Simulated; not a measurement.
**ScCl: response to strain**

ScCl is deformed so: equal xx and yy strain of -2 %. What stress and forces result, by LAPW, PAW and all-electron datasets made for the crystal?

Method: DFT PBEsol, scalar-relativistic.

## 1. The starting structure

The structure is trigonal, space group R-3m (No. 166). Conventional cell: a = 3.473 Å, b = 3.473 Å, c = 26.710 Å, α = 90.00°, β = 90.00°, γ = 120.00°. Sc (site symmetry 3m) is surrounded by 3 Cl at 2.59 Å. Cl (site symmetry 3m) has 3 Sc at 2.59 Å in its first shell of neighbours.

Structure file:

```
Sc Cl
1.0
     1.73650    1.00257    8.90333
    -1.73650    1.00257    8.90333
     0.00000   -2.00514    8.90333
Sc Cl
2 2
Direct
  0.21370 0.21370 0.21370
  0.78630 0.78630 0.78630
  0.39140 0.39140 0.39140
  0.60860 0.60860 0.60860
```

Atoms are numbered in the order of the input: Sc1, Sc2, Cl3, Cl4.

## 2. The deformed structure

Space group R-3m before, R-3m after.

## 3. LAPW, all electrons

File input.yaml:

```yaml
crystal:
  lattice:
    - [1.7017708005, 0.9825178297, 8.90333]
    - [-1.7017708005, 0.9825178297, 8.90333]
    - [0.0, -1.9650356595, 8.90333]
  atoms:
    - { symbol: Sc, position: [0.2137, 0.2137, 0.2137] }
    - { symbol: Sc, position: [0.7863, 0.7863, 0.7863] }
    - { symbol: Cl, position: [0.3914, 0.3914, 0.3914] }
    - { symbol: Cl, position: [0.6086, 0.6086, 0.6086] }
kpoints:
  mp_grid: { grid: [10, 10, 10] }
  band_path:
    path:
      - [0.0, 0.0, 0.0]
      - [0.5, 0.5, 0.5]
      - [0.8252146672, 0.1747853328, 0.5]
      - [0.5, -0.1747853328, 0.1747853328]
      - [0.5, 0.0, 0.0]
      - [0.0, 0.0, 0.0]
      - [0.3373926664, -0.3373926664, 0.0]
      - [0.6626073336, 0.0, 0.3373926664]
      - [0.5, 0.0, 0.5]
    npoints: 5
scf:
  occupations: { method: fermi_dirac, width: 0.02 }
hamiltonian:
  xc: pbesol
  pseudopotentials: { kind: all_electron, lapw: { basis_error: 0.001 } }
output:
  forces: true
  stress: true
  eigenvalues: true
```

Run with:

```console
dft run input.yaml --threads 1 --pin off --max-ram 4096MiB --backend cpu --events-out ev --progress --plain --runs-dir out
```

What it wrote:

```text
LAPW: plane waves up to 7.776 Å⁻¹, error target 1.0e-3 eV per atom; small_component_spin mean_spin; Cl in spheres of 1.185 Å, 15 of its electrons in bands, Dirac shells []; Sc in spheres of 1.377 Å, 11 of its electrons in bands, Dirac shells []
Engine: dft
Pseudopotentials: kind: all_electron
Pseudopotential: Sc, LAPW, valence charge 11, Koelling and Harmon's equation, gaussian nucleus
Pseudopotential: Cl, LAPW, valence charge 15, Koelling and Harmon's equation, gaussian nucleus
Functional definition: PBEsol
  exchange = pbesol_x
  correlation = pbesol_c
Crystal: 4 atoms, lattice volume = 89.319 Å³
Basis set: ecut = 230.37671707299398 eV, 719 PW (Γ), FFT grids on a1−a3, a2−a3, a3, exchange–correlation at level 2
Bands: 32, of which v1, the nominal top of the filled ones, is band 26 counted from 1 (25 counted from 0)
Symmetry: 12 space group operations
Space group: R-3m (ITA 166), of the structure as read, at distance tolerance 4.5e-5 Å
k-points: 116 of 1000
Non-local potential: Sc, projectors of the file, none
Non-local potential: Cl, projectors of the file, none
Initial density: superposition of atomic densities (chi_scale 0.1, normalization cell, long waves of neutral atoms (reshape's long-wave potential 3.23 eV rms, cloud 2.72 Å wide))
Initial wavefunctions: plane waves of lowest kinetic energy (no species holds an atomic orbital)
Functional: x = pbesol(κ = 0.804, μ = 0.12345679012345678), c = pbesol(β = 0.046)
iter 1 solved again at ethr=5.21e-3 eV; its pass at ethr=1.00e-1 eV (dr2=2.71e0 eV) is discarded
SCF iter   1: F=—  HF=-66627.311855 eV  |F-HF|=—  |Δ(HF+E_count)|=         —  Δρ=2.58e-2  dr2=2.71e0  ethr=5.21e-3  ⟨swp⟩=2.0  Hψ=26112  notcnv=0
preconditioner: auto → LDOS  [metal: Δε(μ)=0.009 eV  Ē_g=8.147 eV  σ=0.020 eV  W_gap=0.11  n_scr=30 (ndim 8)  ℏωp=17.6 eV  f_vac=0.048  D(μ)=10.15/eV (n_scr^D=150)  β→1.0]
SCF iter   2: F=—  HF=-66626.810076 eV  |F-HF|=—  |Δ(HF+E_count)|=   5.02e-1  Δρ=1.68e-2  dr2=2.95e-1  ethr=5.21e-3  ⟨swp⟩=3.0  Hψ=13501  notcnv=0
SCF iter   3: F=—  HF=-66626.712484 eV  |F-HF|=—  |Δ(HF+E_count)|=   9.76e-2  Δρ=6.51e-3  dr2=2.62e-1  ethr=5.68e-4  ⟨swp⟩=3.0  Hψ=13741  notcnv=0
SCF iter   4: F=—  HF=-66626.685926 eV  |F-HF|=—  |Δ(HF+E_count)|=   2.66e-2  Δρ=3.53e-3  dr2=8.07e-2  ethr=5.03e-4  ⟨swp⟩=2.0  Hψ=11928  notcnv=0
iter 5 solved again at ethr=1.18e-5 eV; its pass at ethr=1.55e-4 eV (dr2=6.12e-3 eV) is discarded
SCF iter   5: F=—  HF=-66626.674598 eV  |F-HF|=—  |Δ(HF+E_count)|=         —  Δρ=1.39e-3  dr2=6.10e-3  ethr=1.18e-5  ⟨swp⟩=2.0  Hψ=20251  notcnv=0
the basis was enlarged: its passes take 301.8 KiB over the memory plan, 1 of 1 planned eigensolver slots
SCF iter   6: F=—  HF=-66626.673049 eV  |F-HF|=—  |Δ(HF+E_count)|=   1.55e-3  Δρ=6.35e-4  dr2=3.10e-4  ethr=1.17e-5  ⟨swp⟩=2.5  Hψ=12237  notcnv=0
SCF iter   7: F=—  HF=-66626.672988 eV  |F-HF|=—  |Δ(HF+E_count)|=   6.11e-5  Δρ=2.35e-4  dr2=1.98e-5  ethr=5.96e-7  ⟨swp⟩=3.0  Hψ=11806  notcnv=0
SCF iter   8: F=—  HF=-66626.672979 eV  |F-HF|=—  |Δ(HF+E_count)|=   8.47e-6  Δρ=9.41e-5  dr2=2.47e-6  ethr=3.82e-8  ⟨swp⟩=2.6  Hψ=11637  notcnv=0
SCF iter   9: F=—  HF=-66626.672979 eV  |F-HF|=—  |Δ(HF+E_count)|=   3.83e-7  Δρ=3.47e-5  dr2=4.26e-7  ethr=4.74e-9  ⟨swp⟩=2.9  Hψ=11688  notcnv=0
SCF iter  10: F=-66626.672979 eV  HF=-66626.672979 eV  |F-HF|=3.33e-9  |Δ(HF+E_count)|=   1.30e-7  Δρ=1.42e-5  dr2=6.01e-8  ethr=8.19e-10  ⟨swp⟩=2.0  Hψ=11536  notcnv=0
SCF 1 converged in 10 iterations: F = -66626.672979 eV  dr2 = 6.01e-8
NSCF: frozen V_eff on 41 k-points
SCF converged after 10 iterations
Free energy (F): -66626.672979 eV
Harris-Foulkes:  -66626.672979 eV  (|F-HF|=3.33e-9)
Internal energy: -66626.653791 eV  (E = F + TS)
E sigma→0 (E₀):  -66626.663385 eV
Entropy (-TS):   -0.019187 eV (-4.797 meV/atom)
Fermi energy:    8.255508 eV
--- Per-component energies (eV) ---
  E_band       = -3452.834980
  E_kinetic    = 67108.030796
  E_xc         = -3574.935934
  E_electrostatic = -130159.748654  (all electrons and nuclei)
  E_smearing   = -0.019187  (= −TS)
  E_closure    = 0.000000  (closes the sum)
  E_atoms      = -66607.179842  (free atoms, spherical and without spin; not in F)
  Σ components = -66626.672979   (vs F -66626.672979, Δ=0.00e0)
  Basis errors (estimates in eV, not in F): energy 3.5e-4 per atom: plane waves 3.0e-4 (1.7e-4 summed), levels above the bands 2.1e-54, relativity 2.8e-8, radial functions 4.7e-5, core shells 6.1e-7; eigenvalues (radial functions only) 1.6e-6; not estimated: angular momenta, meshes, grids; target (lapw.basis_error) 1.0e-3; muffin-tin radii Cl 1.185 Å, Sc 1.377 Å
--- Forces (eV/Å), atoms counted from 1 ---
  atom   1  Sc     0.00000000    -0.00000000     0.24260299
  atom   2  Sc     0.00000000     0.00000000    -0.24260299
  atom   3  Cl     0.00000000    -0.00000000     0.18398494
  atom   4  Cl     0.00000000     0.00000000    -0.18398494
  max |Σ_I F_I| component: 5.78e-19 eV/Å
--- Stress (GPa, compression-positive) ---
        0.875731       0.000000       0.000000
        0.000000       0.875731       0.000000
        0.000000       0.000000      -0.130999
  P = ⅓ Tr σ = 0.5402 GPa (5.402 kbar)
--- Band table (eV; the first three rows and the last of 116) ---
  k-point 0: bands = ["-238.6846", "-238.6846", "-177.8990", "-177.8990", "-177.8888", "-177.8888", "-177.8888", "-177.8888", "-41.0762", "-41.0378", "-19.9092", "-19.7055", "-19.7055", "-19.6912", "-19.6659", "-19.6659", "-8.6373", "-8.4318", "1.9598", "3.1656", "4.6542", "4.6542", "4.7491", "4.7491", "6.0899", "8.4576", "9.7921", "9.7921", "9.8332", "10.2644", "10.2644", "10.6451"]
  k-point 1: bands = ["-238.6846", "-238.6846", "-177.8990", "-177.8990", "-177.8888", "-177.8888", "-177.8888", "-177.8888", "-41.0730", "-41.0362", "-19.9005", "-19.7443", "-19.7120", "-19.6893", "-19.6735", "-19.6695", "-8.5809", "-8.3849", "2.0738", "3.2256", "4.3127", "4.3557", "4.5896", "4.6976", "6.2816", "8.3948", "9.5582", "9.8287", "9.8961", "10.2894", "10.3512", "10.6719"]
  k-point 2: bands = ["-238.6846", "-238.6846", "-177.8990", "-177.8990", "-177.8888", "-177.8888", "-177.8888", "-177.8888", "-41.0642", "-41.0322", "-19.8796", "-19.8091", "-19.7448", "-19.7284", "-19.6793", "-19.6664", "-8.4283", "-8.2593", "2.3698", "3.3384", "3.5335", "3.6200", "4.4320", "4.5573", "6.5878", "8.2693", "9.0831", "9.8452", "9.9774", "10.4203", "10.6135", "10.8654"]
  k-point 115: bands = ["-238.6846", "-238.6846", "-177.8990", "-177.8990", "-177.8888", "-177.8888", "-177.8888", "-177.8888", "-41.0762", "-41.0378", "-19.9091", "-19.7055", "-19.7055", "-19.6914", "-19.6659", "-19.6659", "-8.6217", "-8.4485", "2.2210", "2.7411", "4.6838", "4.6838", "4.7185", "4.7185", "6.5508", "8.1016", "9.7731", "9.7731", "9.8759", "10.2983", "10.2983", "10.6341"]
```

Wall time 75 s (1 thread of Arm Neoverse V2, shared host); peak memory 0.7 GiB.

In short: pressure 0.54 GPa; no gap; largest force 0.243 eV/Å.

## 4. PAW on the default files

File input.yaml:

```yaml
crystal:
  lattice:
    - [1.7017708005, 0.9825178297, 8.90333]
    - [-1.7017708005, 0.9825178297, 8.90333]
    - [0.0, -1.9650356595, 8.90333]
  atoms:
    - { symbol: Sc, position: [0.2137, 0.2137, 0.2137] }
    - { symbol: Sc, position: [0.7863, 0.7863, 0.7863] }
    - { symbol: Cl, position: [0.3914, 0.3914, 0.3914] }
    - { symbol: Cl, position: [0.6086, 0.6086, 0.6086] }
kpoints:
  mp_grid: { grid: [10, 10, 10] }
scf:
  occupations: { method: fermi_dirac, width: 0.02 }
hamiltonian:
  xc: pbesol
  pseudopotentials: { kind: paw }
output:
  forces: true
  stress: true
  eigenvalues: true
  efg: { contact_densities: true }
```

Run with:

```console
dft run input.yaml --threads 1 --pin off --max-ram 4096MiB --backend cpu --events-out ev --progress --plain --runs-dir out
```

What it wrote:

```text
basis.fft_grid_basis auto: the FFT boxes are laid along the combinations [[1, 0, -1], [0, 1, -1], [0, 0, 1]] of the cell's own vectors, 3.404, 3.404 and 9.118 Å long. The dense box has 24×24×64 points. Along the cell's own vectors, as sized, it would have 64×64×64, 7.11 times as many. Of the 12 symmetry operations that the crystal satisfies within crystal.symmetry.tolerance (time reversal apart; of a slab, those that keep its plane) the dense box along the cell's own vectors carries 12, and the one as laid loses 8 of those. basis.fft_grid_basis: typed keeps the cell's own vectors: state it where this run's energies or levels are differenced outside the engine with another run's, or held beside a run that keeps those vectors.
[... 1 set-up line as earlier in the session ...]
Pseudopotentials: kind: paw
Pseudopotential: Sc, paw, valence charge 11, recommended cutoff 420 eV (normal)
Pseudopotential: Cl, paw, valence charge 7, recommended cutoff 420 eV (normal)
[... 3 set-up lines as earlier in the session ...]
Crystal: 4 atoms, lattice volume = 89.319 Å³
Basis set: ecut = 420 eV, 1739 PW (Γ), FFT grids on a1−a3, a2−a3, a3, exchange–correlation on 48×48×128 points (8 copies of the dense FFT grid, shifted against one another)
Bands: 22, of which v1, the nominal top of the filled ones, is band 18 counted from 1 (17 counted from 0)
[... 2 set-up lines as earlier in the session ...]
k-points: 116 of 1000
Non-local potential: Sc, projectors of the file, l = 0: 3, l = 1: 2, l = 2: 3, l = 3: 1
Non-local potential: Cl, projectors of the file, l = 0: 2, l = 1: 2, l = 2: 2
PAW form: soft (Blöchl's): semilocal exchange-correlation on the pseudo side does not see the compensation charge
PAW frozen core: Sc, regenerated for the run's functional, and the local potential with it (the file was generated under x = pbe(κ = 0.804, μ = 0.2195149727645171), c = pbe(β = 0.06672455060314922))
PAW frozen core: Cl, regenerated for the run's functional, and the local potential with it (the file was generated under x = pbe(κ = 0.804, μ = 0.2195149727645171), c = pbe(β = 0.06672455060314922))
PAW one-centre angular grid: Sc, 590 points (default); XC on 64 Gauss nodes
PAW one-centre angular grid: Cl, 110 points (default); XC on 64 Gauss nodes
Initial density: superposition of atomic densities (neutral atoms: chi_scale 0, normalization atom), corrected by the library's trained network
Initial wavefunctions: pseudopotential atomic-orbital guess
[... 1 set-up line as earlier in the session ...]
SCF iter   1: F=—  HF=-6350.075462 eV  |F-HF|=—  |Δ(HF+E_count)|=         —  Δρ=4.86e-3  dr2=3.94e-2  ethr=1.77e-3  ⟨swp⟩=5.0  Hψ=11468  notcnv=0
preconditioner: auto → LDOS  [metal: Δε(μ)=0.002 eV  Ē_g=7.851 eV  σ=0.020 eV  W_gap=0.03  n_scr=24 (ndim 8)  ℏωp=17.6 eV  f_vac=0.034  D(μ)=14.84/eV (n_scr^D=224)  β→1.0]
SCF iter   2: F=—  HF=-6350.068882 eV  |F-HF|=—  |Δ(HF+E_count)|=   6.58e-3  Δρ=2.50e-3  dr2=5.40e-3  ethr=1.09e-4  ⟨swp⟩=2.0  Hψ=5025  notcnv=0
SCF iter   3: F=—  HF=-6350.068032 eV  |F-HF|=—  |Δ(HF+E_count)|=   8.50e-4  Δρ=1.01e-3  dr2=3.01e-3  ethr=1.50e-5  ⟨swp⟩=2.0  Hψ=4837  notcnv=0
SCF iter   4: F=—  HF=-6350.067792 eV  |F-HF|=—  |Δ(HF+E_count)|=   2.40e-4  Δρ=6.76e-4  dr2=1.28e-3  ethr=8.37e-6  ⟨swp⟩=2.2  Hψ=3356  notcnv=0
SCF iter   5: F=—  HF=-6350.067585 eV  |F-HF|=—  |Δ(HF+E_count)|=   2.07e-4  Δρ=2.76e-4  dr2=3.02e-4  ethr=3.56e-6  ⟨swp⟩=2.8  Hψ=4093  notcnv=0
SCF iter   6: F=—  HF=-6350.067540 eV  |F-HF|=—  |Δ(HF+E_count)|=   4.56e-5  Δρ=8.68e-5  dr2=2.29e-5  ethr=8.40e-7  ⟨swp⟩=2.1  Hψ=3227  notcnv=0
SCF iter   7: F=—  HF=-6350.067521 eV  |F-HF|=—  |Δ(HF+E_count)|=   1.90e-5  Δρ=4.54e-5  dr2=1.42e-6  ethr=6.37e-8  ⟨swp⟩=2.1  Hψ=3526  notcnv=0
SCF iter   8: F=—  HF=-6350.067521 eV  |F-HF|=—  |Δ(HF+E_count)|=   1.34e-9  Δρ=1.42e-5  dr2=1.30e-7  ethr=3.94e-9  ⟨swp⟩=2.0  Hψ=4254  notcnv=0
SCF iter   9: F=-6350.067521 eV  HF=-6350.067521 eV  |F-HF|=1.16e-9  |Δ(HF+E_count)|=   4.72e-8  Δρ=4.00e-6  dr2=7.27e-9  ethr=2.78e-10  ⟨swp⟩=4.7  Hψ=8993  notcnv=0
SCF 1 converged in 9 iterations: F = -6350.067521 eV  dr2 = 7.27e-9
SCF converged after 9 iterations
Free energy (F): -6350.067521 eV
Harris-Foulkes:  -6350.067521 eV  (|F-HF|=1.16e-9)
Internal energy: -6350.048342 eV  (E = F + TS)
E sigma→0 (E₀):  -6350.057931 eV
Entropy (-TS):   -0.019179 eV (-4.795 meV/atom)
Fermi energy:    7.766077 eV
--- Per-component energies (eV) ---
  E_band       = -381.018719
  E_kinetic    = 845.627364
  E_local      = -2539.033159  (includes V_loc(G=0)·N_el)
  E_nonlocal   = 224.705891
  E_hartree    = 907.336860
  E_xc         = -419.714107
  E_vxc        = -501.327605  (∫ρ·V_xc dr)
  E_paw        = -3147.190953  (= ΣΔE_a)
  E_vpaw       = -225.666424  (= ΣTr[D̂ρ^β])
  E_aug_tail   = 0.000207  (compensation charges beyond the density's cutoff)
  E_ewald      = -2222.195361
  E_core_change = 0.414914  (= ΣΔE_core)
  E_smearing   = -0.019179  (= −TS)
  E_closure    = 0.000000  (closes the sum)
  Σ components = -6350.067521   (vs F -6350.067521, Δ=0.00e0)
--- Forces (eV/Å), atoms counted from 1 ---
  atom   1  Sc     0.00000000    -0.00000000     0.24405535
  atom   2  Sc    -0.00000000     0.00000000    -0.24405535
  atom   3  Cl     0.00000000    -0.00000000     0.18625065
  atom   4  Cl     0.00000000     0.00000000    -0.18625065
  max |Σ_I F_I| component: 1.99e-19 eV/Å
--- Stress (GPa, compression-positive) ---
        0.868970       0.000000       0.000000
        0.000000       0.868970       0.000000
        0.000000       0.000000      -0.150941
  P = ⅓ Tr σ = 0.5290 GPa (5.290 kbar)
--- PAW observables at the nuclei: V_zz in 10²¹ V/m², potentials from the cell's mean, atoms counted from 1 ---
  atom   1  Sc V_zz =    -1.988839   η = 0.0000   by run symmetry: allowed
            electrostatic potential = -2366.829501 V   contact ρ = 48427.388023 e/Å³
  atom   2  Sc V_zz =    -1.988839   η = 0.0000   by run symmetry: allowed
            electrostatic potential = -2366.829501 V   contact ρ = 48427.388023 e/Å³
  atom   3  Cl V_zz =    +1.281115   η = 0.0000   by run symmetry: allowed
            electrostatic potential = -1775.471066 V   contact ρ = 24018.112835 e/Å³
  atom   4  Cl V_zz =    +1.281115   η = 0.0000   by run symmetry: allowed
            electrostatic potential = -1775.471066 V   contact ρ = 24018.112835 e/Å³
--- Band table (eV; the first three rows and the last of 116) ---
  k-point 0: bands = ["-41.5634", "-41.5249", "-20.3989", "-20.1950", "-20.1950", "-20.1807", "-20.1553", "-20.1553", "-9.1289", "-8.9235", "1.4701", "2.6766", "4.1641", "4.1641", "4.2590", "4.2590", "5.5984", "7.9686", "9.3033", "9.3033", "9.3445", "9.7759"]
  k-point 1: bands = ["-41.5601", "-41.5233", "-20.3901", "-20.2338", "-20.2014", "-20.1787", "-20.1629", "-20.1589", "-9.0724", "-8.8766", "1.5840", "2.7366", "3.8225", "3.8656", "4.0995", "4.2075", "5.7904", "7.9059", "9.0693", "9.3398", "9.4073", "9.8008"]
  k-point 2: bands = ["-41.5514", "-41.5194", "-20.3692", "-20.2987", "-20.2343", "-20.2179", "-20.1687", "-20.1559", "-8.9198", "-8.7510", "1.8799", "2.8493", "3.0434", "3.1297", "3.9419", "4.0671", "6.0968", "7.7803", "8.5941", "9.3564", "9.4885", "9.9316"]
  k-point 115: bands = ["-41.5634", "-41.5249", "-20.3987", "-20.1950", "-20.1950", "-20.1808", "-20.1553", "-20.1553", "-9.1133", "-8.9402", "1.7311", "2.2521", "4.1937", "4.1937", "4.2284", "4.2284", "6.0596", "7.6121", "9.2843", "9.2843", "9.3874", "9.8097"]
```

It took 12 s on 1 thread of Arm Neoverse V2, shared host; peak memory 0.49 GiB.

In short: pressure 0.53 GPa; no gap; largest force 0.244 eV/Å; Vzz Sc1 -1.99 (η = 0.00), Cl3 1.28 (η = 0.00) (10²¹ V/m²).

(Part 1 of 2 ends here.)
